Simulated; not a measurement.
# Hf in [Xe] 4f14 5d2 6s2: an all-electron calculation

Aim: the levels, the sizes of the orbitals and the parts of the energy of neutral hafnium.

The numbers are computed with a radial shooting solver on a logarithmic mesh, Libxc functionals (non-relativistic Kohn-Sham, PBE, spin-unpolarised, spherical densities, point nucleus), except any that are marked as measured or tabulated.

**1. The atom as given**

- element: hafnium (Z = 72)
- charge: 0
- electrons: 72
- configuration: [Xe] 4f14 5d2 6s2

Outer shells as boxes (Hund's rule):

Hf
```
[Xe] core
4f [↑↓][↑↓][↑↓][↑↓][↑↓][↑↓][↑↓]
5d [↑ ][↑ ][  ][  ][  ]
6s [↑↓]
```

**2. Self-consistent calculation**

Input:

```text
Z 72
configuration [Xe] 4f14 5d2 6s2 6p0 7s0 5f0 6d0
relativity non-relativistic
functional pbe,pbe
spin unpolarised
nucleus point
```

The run is started by

```bash
$ python run_ks.py task.json out
```

This one command runs every case of the session in turn.

Q: Predict the outcome of this run.

As calculated:

```
                        quantity                value
                    total energy  -14324.9721 hartree
exchange-correlation share of it               2.05 %
                            −T/E               0.9997
          highest occupied level        5d, -3.719 eV
    most extended occupied level  6s, <r> = 3.78 bohr
 radius at density 0.001 e/bohr³            5.11 bohr
    maxima of the radial density                    4
         ionisation energy, NIST      6.825 (exp.) eV
```

6 principal shells are occupied and 4 maxima appear in the radial density; where shells overlap, one shows as a shoulder or not at all. −T/E = 0.9997, near the virial value of 1. The top level binds by 3.719 eV, 54 % of the NIST ionisation energy of 6.825 eV; the potential of a semilocal functional falls off too fast, so its top eigenvalue is too shallow. Relativity is left out here, which matters for elements this heavy. Spin polarisation and multiplet splitting are left out.

**Sources of the measured values.**

From NIST: ionisation energy of Hf 6.82507 eV.

The run behind this took 0.23 s (wall time) on one thread (processor not recorded).
